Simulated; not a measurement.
# C₂H₈FInO: one molecule under many settings

How do the results and run time of C₂H₈FInO respond when the settings are drawn wide?

Computed with an electronic-structure code, Gaussian basis. Level: the settings change from run to run.

## Step 1: The relaxed structure

The structure was relaxed beforehand with PBE0-D4 in a triple-zeta def2 set. In takes a core potential in def2 sets; no spin-orbit term is included.

SMILES `[CH3][In-]([CH3])([OH2+])[F]`, 13 atoms, charge 0, spin multiplicity 1.

Atoms are counted from 1 here; the program's logs count them from 0.

Bond lengths: C1–In2 2.130 Å, C1–H6 1.091 Å, C1–H7 1.091 Å, C1–H8 1.090 Å, In2–C3 2.136 Å, In2–O4 2.398 Å, In2–F5 2.049 Å, C3–H9 1.090 Å, C3–H10 1.091 Å, C3–H11 1.091 Å, O4–H12 0.961 Å, O4–H13 0.986 Å. Angles: In2–C1–H6 108.5°, In2–C1–H7 108.8°, In2–C1–H8 112.3°, H6–C1–H7 108.7°, H6–C1–H8 109.2°, H7–C1–H8 109.4°, C1–In2–C3 143.8°, C1–In2–O4 102.1°, C1–In2–F5 107.1°, C3–In2–O4 101.1°, C3–In2–F5 107.1°, O4–In2–F5 68.6°, In2–C3–H9 108.7°, In2–C3–H10 110.7°, In2–C3–H11 110.9°, H9–C3–H10 109.4°, H9–C3–H11 108.9°, H10–C3–H11 108.2° and more.

## Step 2: rPW86-PBE/def2-mTZVPP

Options: unrestricted orbitals.

File in.yaml:

```yaml
crystal:
  periodic: [false, false, false]
  atoms:
    - {symbol: C, position_ang: [-1.865025, 0.779441, -1.003585]}
    - {symbol: In, position_ang: [0.017087, 0.008935, -0.370235]}
    - {symbol: C, position_ang: [1.175066, -1.776612, -0.189243]}
    - {symbol: O, position_ang: [0.211933, 0.911574, 1.842416]}
    - {symbol: F, position_ang: [1.326485, 1.583770, -0.318117]}
    - {symbol: H, position_ang: [-2.355310, 1.242475, -0.146001]}
    - {symbol: H, position_ang: [-1.694262, 1.543753, -1.762490]}
    - {symbol: H, position_ang: [-2.513239, 0.003960, -1.410935]}
    - {symbol: H, position_ang: [2.195262, -1.504986, 0.082945]}
    - {symbol: H, position_ang: [0.757894, -2.431792, 0.577188]}
    - {symbol: H, position_ang: [1.195862, -2.324449, -1.131942]}
    - {symbol: H, position_ang: [0.732221, 0.433100, 2.493493]}
    - {symbol: H, position_ang: [0.836525, 1.496030, 1.351308]}
basis:
  gaussian: {orbitals: def2-mTZVPP}
magnetization: {spin_polarized: true, initial_magnetization: 0}
hamiltonian: {xc: {name: rPW86-PBE}}
```

Run with:

```
> dft run in.yaml --threads 4 --pin off --events-out ev --progress --plain --max-ram 11315MiB
```

What it wrote:

```text
Functional definition: rPW86-PBE
  name "rPW86-PBE"
  cite "Murray, Lee & Langreth, J. Chem. Theory Comput. 5, 2754 (2009) doi:10.1021/ct900365q"
  cite "Perdew, Burke & Ernzerhof, Phys. Rev. Lett. 77, 3865 (1996) doi:10.1103/PhysRevLett.77.3865"
  parent pbe
  exchange = rpw86_x
  correlation = pbe_c
1499 factors; their error is unknown
mean field evaluation 1: about -12141.1144 eV, gradient 7.9e1 eV
mean field evaluation 2: about -12084.3118 eV, gradient 1.4e2 eV
mean field evaluation 4: about -12165.1572 eV, gradient 1.2e1 eV
mean field evaluation 8: about -12165.7283 eV, gradient 3.1e-1 eV
mean field evaluation 16: about -12165.7103 eV, gradient 1.8e-4 eV
mean field -12165.71025079 eV, -447.0816055018 hartree, gradient 5.2e-5 eV, S^2 0.000000; 0 other end points of the search recorded, 0 dependent functions left out
reference -12165.71041473 eV, -447.0816115267 hartree; 29, 29 occupied and 133, 133 virtual orbitals, 1499 factors
Total energy: -12165.71041473 eV, -447.0816115267 hartree
```

Wall time 11 s (4 threads of Intel Xeon Platinum 8175M at 2.50GHz, shared host).

⟨S²⟩ 0.000.

## Step 3: LC-wPBE/STO-3G

in.yaml: that of step 2 with these lines changed.

```diff
@@ -17,4 +17,4 @@
 basis:
-  gaussian: {orbitals: def2-mTZVPP}
-magnetization: {spin_polarized: true, initial_magnetization: 0}
-hamiltonian: {xc: {name: rPW86-PBE}}
+  gaussian: {orbitals: STO-3G}
+hamiltonian: {xc: {name: LC-wPBE}}
+output: {forces: true}
```

Same command.

What it wrote:

```text
Functional definition: LC-wPBE
  name "LC-wPBE"
  cite "Vydrov & Scuseria, J. Chem. Phys. 125, 234109 (2006) doi:10.1063/1.2409292"
  cite "Heyd & Scuseria, J. Chem. Phys. 120, 7274 (2004) doi:10.1063/1.1668634"
  cite "Ernzerhof & Perdew, J. Chem. Phys. 109, 3313 (1998) doi:10.1063/1.476928"
  cite "Perdew, Burke & Ernzerhof, Phys. Rev. Lett. 77, 3865 (1996) doi:10.1103/PhysRevLett.77.3865"
  parent pbe
  parameter omega = 0.4/bohr
  exchange = pbe_x_sr(omega) + exact_x_lr(omega)
  correlation = pbe_c
765 factors; integrals over basis functions are off by at most 7.8e-5 eV
239 factors; integrals over basis functions are off by at most 3.6e-6 eV
mean field evaluation 1: about -161546.3472 eV, gradient 2.2e1 eV
mean field evaluation 2: about -161548.2134 eV, gradient 1.5e1 eV
mean field evaluation 4: about -161549.0015 eV, gradient 9.1e-1 eV
mean field evaluation 8: about -161548.8447 eV, gradient 1.8e-2 eV
mean field -161548.84465697 eV, -5936.8105394039 hartree, gradient 8.2e-5 eV, S^2 0.000000; 0 other end points of the search recorded, 0 dependent functions left out
the calculation of the forces begins
reference -161548.84465698 eV, -5936.8105394040 hartree; 43, 43 occupied and 12, 12 virtual orbitals, 765 factors
Total energy: -161548.84465698 eV, -5936.8105394040 hartree
Atom 0 at    -1.865025     0.779441    -1.003585 Å, force     2.151493    -1.026670     0.775999 eV/Å
Atom 1 at     0.017087     0.008935    -0.370235 Å, force     0.746903     1.139482     0.886726 eV/Å
Atom 2 at     1.175066    -1.776612    -0.189243 Å, force    -1.472204     1.971164    -0.176836 eV/Å
Atom 3 at     0.211933     0.911574     1.842416 Å, force    -3.775724    -0.475696    -2.430547 eV/Å
Atom 4 at     1.326485     1.583770    -0.318117 Å, force    -1.561631    -1.546358     1.266553 eV/Å
Atom 5 at    -2.355310     1.242475    -0.146001 Å, force    -0.220526     0.066807    -0.129022 eV/Å
Atom 6 at    -1.694262     1.543753    -1.762490 Å, force    -0.245775     0.043607    -0.047214 eV/Å
Atom 7 at    -2.513239     0.003960    -1.410935 Å, force    -0.194341     0.178124    -0.052024 eV/Å
Atom 8 at     2.195262    -1.504986     0.082945 Å, force     0.117022    -0.270711     0.029860 eV/Å
Atom 9 at     0.757894    -2.431792     0.577188 Å, force     0.203847    -0.146324    -0.011393 eV/Å
Atom 10 at     1.195862    -2.324449    -1.131942 Å, force     0.133048    -0.122610     0.076555 eV/Å
Atom 11 at     0.732221     0.433100     2.493493 Å, force     1.913127    -1.435631     1.736380 eV/Å
Atom 12 at     0.836525     1.496030     1.351308 Å, force     2.204763     1.624816    -1.925037 eV/Å
Dipole moment:     0.146148    -0.111118     0.425822 e Å
```

Wall time 3 s (4 threads of Intel Xeon Platinum 8175M at 2.50GHz, shared host).

Largest force 4.516 eV/Å, dipole 2.23 D.

## Step 4: LC-wPBE/STO-3G

Set apart from the defaults: unrestricted orbitals, the search for lower states set to light.

in.yaml: that of step 3 with these lines changed.

```diff
@@ -18,3 +18,5 @@
   gaussian: {orbitals: STO-3G}
+magnetization: {spin_polarized: true, initial_magnetization: 0}
 hamiltonian: {xc: {name: LC-wPBE}}
+scf: {lower_state_search: light}
 output: {forces: true}
```

The command is unchanged.

What it wrote:

```text
Functional definition: LC-wPBE
  name "LC-wPBE"
  cite "Vydrov & Scuseria, J. Chem. Phys. 125, 234109 (2006) doi:10.1063/1.2409292"
  cite "Heyd & Scuseria, J. Chem. Phys. 120, 7274 (2004) doi:10.1063/1.1668634"
  cite "Ernzerhof & Perdew, J. Chem. Phys. 109, 3313 (1998) doi:10.1063/1.476928"
  cite "Perdew, Burke & Ernzerhof, Phys. Rev. Lett. 77, 3865 (1996) doi:10.1103/PhysRevLett.77.3865"
  parent pbe
  parameter omega = 0.4/bohr
  exchange = pbe_x_sr(omega) + exact_x_lr(omega)
  correlation = pbe_c
765 factors; integrals over basis functions are off by at most 7.8e-5 eV
239 factors; integrals over basis functions are off by at most 3.6e-6 eV
mean field evaluation 1: about -161546.3472 eV, gradient 1.5e1 eV
mean field evaluation 2: about -161548.2134 eV, gradient 1.0e1 eV
mean field evaluation 4: about -161549.0015 eV, gradient 6.5e-1 eV
mean field evaluation 8: about -161548.8447 eV, gradient 1.3e-2 eV
mean field -161548.84465697 eV, -5936.8105394039 hartree, gradient 5.8e-5 eV, S^2 0.000000; 0 other end points of the search recorded, 0 dependent functions left out
the calculation of the forces begins
reference -161548.84465698 eV, -5936.8105394041 hartree; 43, 43 occupied and 12, 12 virtual orbitals, 765 factors
Total energy: -161548.84465698 eV, -5936.8105394041 hartree
Atom 0 at    -1.865025     0.779441    -1.003585 Å, force     2.151493    -1.026670     0.775999 eV/Å
Atom 1 at     0.017087     0.008935    -0.370235 Å, force     0.746903     1.139482     0.886726 eV/Å
Atom 2 at     1.175066    -1.776612    -0.189243 Å, force    -1.472204     1.971164    -0.176836 eV/Å
Atom 3 at     0.211933     0.911574     1.842416 Å, force    -3.775724    -0.475696    -2.430547 eV/Å
Atom 4 at     1.326485     1.583770    -0.318117 Å, force    -1.561631    -1.546358     1.266553 eV/Å
Atom 5 at    -2.355310     1.242475    -0.146001 Å, force    -0.220526     0.066807    -0.129022 eV/Å
Atom 6 at    -1.694262     1.543753    -1.762490 Å, force    -0.245775     0.043607    -0.047214 eV/Å
Atom 7 at    -2.513239     0.003960    -1.410935 Å, force    -0.194341     0.178124    -0.052024 eV/Å
Atom 8 at     2.195262    -1.504986     0.082945 Å, force     0.117022    -0.270711     0.029860 eV/Å
Atom 9 at     0.757894    -2.431792     0.577188 Å, force     0.203847    -0.146324    -0.011393 eV/Å
Atom 10 at     1.195862    -2.324449    -1.131942 Å, force     0.133048    -0.122610     0.076555 eV/Å
Atom 11 at     0.732221     0.433100     2.493493 Å, force     1.913127    -1.435631     1.736380 eV/Å
Atom 12 at     0.836525     1.496030     1.351308 Å, force     2.204763     1.624816    -1.925037 eV/Å
Dipole moment:     0.146148    -0.111118     0.425822 e Å
```

Wall time 3.8 s (4 threads of Intel Xeon Platinum 8175M at 2.50GHz, shared host).

Largest force 4.516 eV/Å, dipole 2.23 D, ⟨S²⟩ 0.000.

## Step 5: RPA/def2-SVPD

Options: charge +1, multiplicity 2, high accuracy.

in.yaml: that of step 4 with these lines changed.

```diff
@@ -17,6 +17,7 @@
 basis:
-  gaussian: {orbitals: STO-3G}
-magnetization: {spin_polarized: true, initial_magnetization: 0}
-hamiltonian: {xc: {name: LC-wPBE}}
-scf: {lower_state_search: light}
-output: {forces: true}
+  gaussian: {orbitals: def2-SVPD}
+total_charge: 1
+magnetization: {spin_polarized: true, initial_magnetization: 1}
+hamiltonian: {xc: {name: r2SCAN}}
+correlation: {method: rpa}
+accuracy: high
```

Launched as before.

What it wrote:

```text
Functional definition: r2SCAN
  name "r2SCAN"
  cite "Furness, Kaplan, Ning, Perdew & Sun, J. Phys. Chem. Lett. 11, 8208 (2020) doi:10.1021/acs.jpclett.0c02405"
  cite "Furness, Kaplan, Ning, Perdew & Sun, J. Phys. Chem. Lett. 11, 9248 (2020) doi:10.1021/acs.jpclett.0c03077"
  parent r2scan
  parameter k0 = 0.174
  parameter k1 = 0.065
  parameter a1 = 4.9479
  exchange = r2scan_x(k0 = k0, k1 = k1, a1 = a1)
  correlation = r2scan_c
3865 factors; integrals over basis functions are off by at most 3.5e-9 eV
mean field evaluation 1: about -12104.5777 eV, gradient 7.7e1 eV
mean field evaluation 2: about -12104.5786 eV, gradient 7.7e1 eV
mean field evaluation 4: about -12116.2674 eV, gradient 4.8e1 eV
mean field evaluation 8: about -12127.8624 eV, gradient 3.4e0 eV
mean field evaluation 16: about -12127.9339 eV, gradient 9.5e-3 eV
mean field evaluation 32: about -12123.6713 eV, gradient 2.1e1 eV
mean field evaluation 64: about -12101.9903 eV, gradient 6.5e1 eV
mean field -12127.93388752 eV, -445.6933497576 hartree, gradient 3.4e-8 eV, S^2 0.765631; 5 other end points of the search recorded, 0 dependent functions left out
8 core orbitals not correlated: weight in the atoms' cores, before any rotation towards them, 1.000 or more for the frozen orbitals, at most 0.000 for the correlated occupied ones
reference -12064.94441041 eV, -443.3785291696 hartree; 21, 20 occupied and 153, 154 virtual orbitals, 3865 factors
Total energy: -12099.30442449 eV, -444.6412363969 hartree
```

Run time: 82 s. Hardware: 4 threads of Intel Xeon Platinum 8175M at 2.50GHz, shared host; peak memory 2.1 GiB.

⟨S²⟩ 0.766.

## Step 6: PBE0-DH/def2-SVP

This run has finite nuclei.

in.yaml: that of step 5 with these lines changed.

```diff
@@ -17,7 +17,3 @@
 basis:
-  gaussian: {orbitals: def2-SVPD}
-total_charge: 1
-magnetization: {spin_polarized: true, initial_magnetization: 1}
-hamiltonian: {xc: {name: r2SCAN}}
-correlation: {method: rpa}
-accuracy: high
+  gaussian: {orbitals: def2-SVP, nuclear_model: gaussian}
+hamiltonian: {xc: {name: PBE0-DH}}
```

Launched as before.

What it wrote:

```text
Functional definition: PBE0-DH
  name "PBE0-DH"
  cite "Brémond & Adamo, J. Chem. Phys. 135, 024106 (2011) doi:10.1063/1.3604569"
  cite "Perdew, Burke & Ernzerhof, Phys. Rev. Lett. 77, 3865 (1996) doi:10.1103/PhysRevLett.77.3865"
  parameter a = 1/2
  parameter c = 1/8
  exchange = (1 - a)*pbe_x + a*exact_x
  correlation = (1 - c)*pbe_c + c*(mp2_os + mp2_ss)
1304 factors; integrals over basis functions are off by at most 1.2e-3 eV
mean field evaluation 1: about -12115.5329 eV, gradient 6.4e1 eV
mean field evaluation 2: about -12115.9205 eV, gradient 6.4e1 eV
mean field evaluation 4: about -12124.0902 eV, gradient 5.8e0 eV
mean field evaluation 8: about -12124.1753 eV, gradient 4.2e-1 eV
mean field evaluation 16: about -12124.1757 eV, gradient 1.3e-4 eV
mean field -12124.17566276 eV, -445.5552375452 hartree, gradient 4.2e-6 eV, S^2 0.000000; 0 other end points of the search recorded, 0 dependent functions left out
8 core orbitals not correlated: weight in the atoms' cores, before any rotation towards them, 1.000 or more for the frozen orbitals, at most 0.000 for the correlated occupied ones
reference -12124.17568909 eV, -445.5552385125 hartree; 21, 21 occupied and 93, 93 virtual orbitals, 1304 factors
second order -26.19627082 eV of doubles, -0.00000000 eV of singles
Total energy: -12127.45022294 eV, -445.6755754120 hartree
```

Wall time 4.3 s (4 threads of Intel Xeon Platinum 8175M at 2.50GHz, shared host).

## Step 7: CCSD/def2-SVPD

Set apart from the defaults: a grid of angular degree 47, 1 DIIS vectors.

in.yaml: that of step 6 with these lines changed.

```diff
@@ -17,3 +17,4 @@
 basis:
-  gaussian: {orbitals: def2-SVP, nuclear_model: gaussian}
-hamiltonian: {xc: {name: PBE0-DH}}
+  gaussian: {orbitals: def2-SVPD, final_grid: {core_spheres: 20, valence_spheres: 16, degree: 47}}
+hamiltonian: {xc: {name: HF}}
+correlation: {method: ccsd, diis_vectors: 1}
```

The command is unchanged.

What it wrote:

```text
Functional definition: HF
  name "HF"
  cite "Fock, Z. Phys. 61, 126 (1930) doi:10.1007/BF01340294"
  parent pbe
  exchange = exact_x
  correlation = 0
1904 factors; integrals over basis functions are off by at most 1.2e-3 eV
mean field evaluation 1: about -12070.2124 eV, gradient 4.9e1 eV
mean field evaluation 2: about -12070.4552 eV, gradient 4.9e1 eV
mean field evaluation 4: about -12075.3080 eV, gradient 3.8e0 eV
mean field evaluation 8: about -12075.3683 eV, gradient 2.8e-1 eV
mean field evaluation 16: about -12073.6991 eV, gradient 2.8e1 eV
mean field -12075.36855290 eV, -443.7616093402 hartree, gradient 8.4e-6 eV, S^2 0.000000; 0 other end points of the search recorded, 0 dependent functions left out
8 core orbitals not correlated: weight in the atoms' cores, before any rotation towards them, 1.000 or more for the frozen orbitals, at most 0.000 for the correlated occupied ones
reference -12075.36855290 eV, -443.7616093402 hartree; 21, 21 occupied and 153, 153 virtual orbitals, 1904 factors
second order -22.73886471 eV of doubles, -0.00000000 eV of singles
cycle   1  -23.25128871 eV  change   -5.1e-1 eV  update   1.2e-1
cycle   2  -23.80422588 eV  change   -5.5e-1 eV  update   3.6e-2
cycle   3  -23.86657213 eV  change   -6.2e-2 eV  update   2.0e-2
cycle   4  -23.94006352 eV  change   -7.3e-2 eV  update   7.7e-3
cycle   5  -23.95283126 eV  change   -1.3e-2 eV  update   4.3e-3
cycle   6  -23.95894212 eV  change   -6.1e-3 eV  update   1.8e-3
cycle   7  -23.96031605 eV  change   -1.4e-3 eV  update   1.0e-3
cycle   8  -23.96215637 eV  change   -1.8e-3 eV  update   4.8e-4
cycle   9  -23.96264403 eV  change   -4.9e-4 eV  update   2.3e-4
cycle  10  -23.96258877 eV  change    5.5e-5 eV  update   1.1e-4
cycle  11  -23.96262775 eV  change   -3.9e-5 eV  update   4.9e-5
cycle  12  -23.96263264 eV  change   -4.9e-6 eV  update   2.1e-5
Total energy: -12099.33118554 eV, -444.6422198473 hartree
```

Run time: 44 s. Hardware: 4 threads of Intel Xeon Platinum 8175M at 2.50GHz, shared host; peak memory 2.4 GiB.

T1 0.012.

## Step 8: RPBE/x2c-TZVPPall

in.yaml: that of step 7 with these lines changed.

```diff
@@ -17,4 +17,4 @@
 basis:
-  gaussian: {orbitals: def2-SVPD, final_grid: {core_spheres: 20, valence_spheres: 16, degree: 47}}
-hamiltonian: {xc: {name: HF}}
-correlation: {method: ccsd, diis_vectors: 1}
+  gaussian: {orbitals: x2c-TZVPPall}
+hamiltonian: {xc: {name: RPBE}}
+output: {forces: true}
```

Same command.

What it wrote:

```text
Functional definition: RPBE
  name "RPBE"
  cite "Hammer, Hansen & Nørskov, Phys. Rev. B 59, 7413 (1999) doi:10.1103/PhysRevB.59.7413"
  cite "Perdew, Burke & Ernzerhof, Phys. Rev. Lett. 77, 3865 (1996) doi:10.1103/PhysRevLett.77.3865"
  parameter kappa = 0.804
  parameter beta = 0.06672455060314922
  exchange = rpbe_x(kappa = kappa, mu = beta*pi^2/3)
  correlation = pbe_c(beta = beta)
1692 factors; their error is unknown
mean field evaluation 1: about -166982.7179 eV, gradient 1.1e2 eV
mean field evaluation 2: about -166932.1145 eV, gradient 1.8e2 eV
mean field evaluation 4: about -167006.4614 eV, gradient 1.9e1 eV
mean field evaluation 8: about -167007.1290 eV, gradient 8.9e-2 eV
mean field evaluation 16: about -167007.1075 eV, gradient 7.7e-4 eV
mean field -167007.10754615 eV, -6137.3980008378 hartree, gradient 2.9e-5 eV, S^2 0.000000; 0 other end points of the search recorded, 0 dependent functions left out
the calculation of the forces begins
reference -167007.10759777 eV, -6137.3980027346 hartree; 43, 43 occupied and 253, 253 virtual orbitals, 1692 factors
Total energy: -167007.10759777 eV, -6137.3980027346 hartree
Relativity: scalar
Atom 0 at    -1.865025     0.779441    -1.003585 Å, force    -0.226914     0.087686    -0.078459 eV/Å
Atom 1 at     0.017087     0.008935    -0.370235 Å, force    -0.238472    -0.378687    -0.175654 eV/Å
Atom 2 at     1.175066    -1.776612    -0.189243 Å, force     0.137023    -0.203002     0.005873 eV/Å
Atom 3 at     0.211933     0.911574     1.842416 Å, force    -0.637375     0.087938     0.280687 eV/Å
Atom 4 at     1.326485     1.583770    -0.318117 Å, force     0.452218     0.530705    -0.110832 eV/Å
Atom 5 at    -2.355310     1.242475    -0.146001 Å, force    -0.119856     0.105575     0.179822 eV/Å
Atom 6 at    -1.694262     1.543753    -1.762490 Å, force     0.024657     0.170200    -0.173109 eV/Å
Atom 7 at    -2.513239     0.003960    -1.410935 Å, force    -0.152194    -0.168309    -0.093451 eV/Å
Atom 8 at     2.195262    -1.504986     0.082945 Å, force     0.234652     0.046129     0.062361 eV/Å
Atom 9 at     0.757894    -2.431792     0.577188 Å, force    -0.092659    -0.155943     0.173779 eV/Å
Atom 10 at     1.195862    -2.324449    -1.131942 Å, force     0.010087    -0.136624    -0.216247 eV/Å
Atom 11 at     0.732221     0.433100     2.493493 Å, force     0.288912    -0.211440     0.295636 eV/Å
Atom 12 at     0.836525     1.496030     1.351308 Å, force     0.319921     0.225773    -0.150406 eV/Å
Dipole moment:    -0.150458    -0.468814     0.287424 e Å
```

Wall time 7.5 s (4 threads of Intel Xeon Platinum 8175M at 2.50GHz, shared host).

Largest force 0.706 eV/Å, dipole 2.74 D.

(Continued in part 2 of 2.)
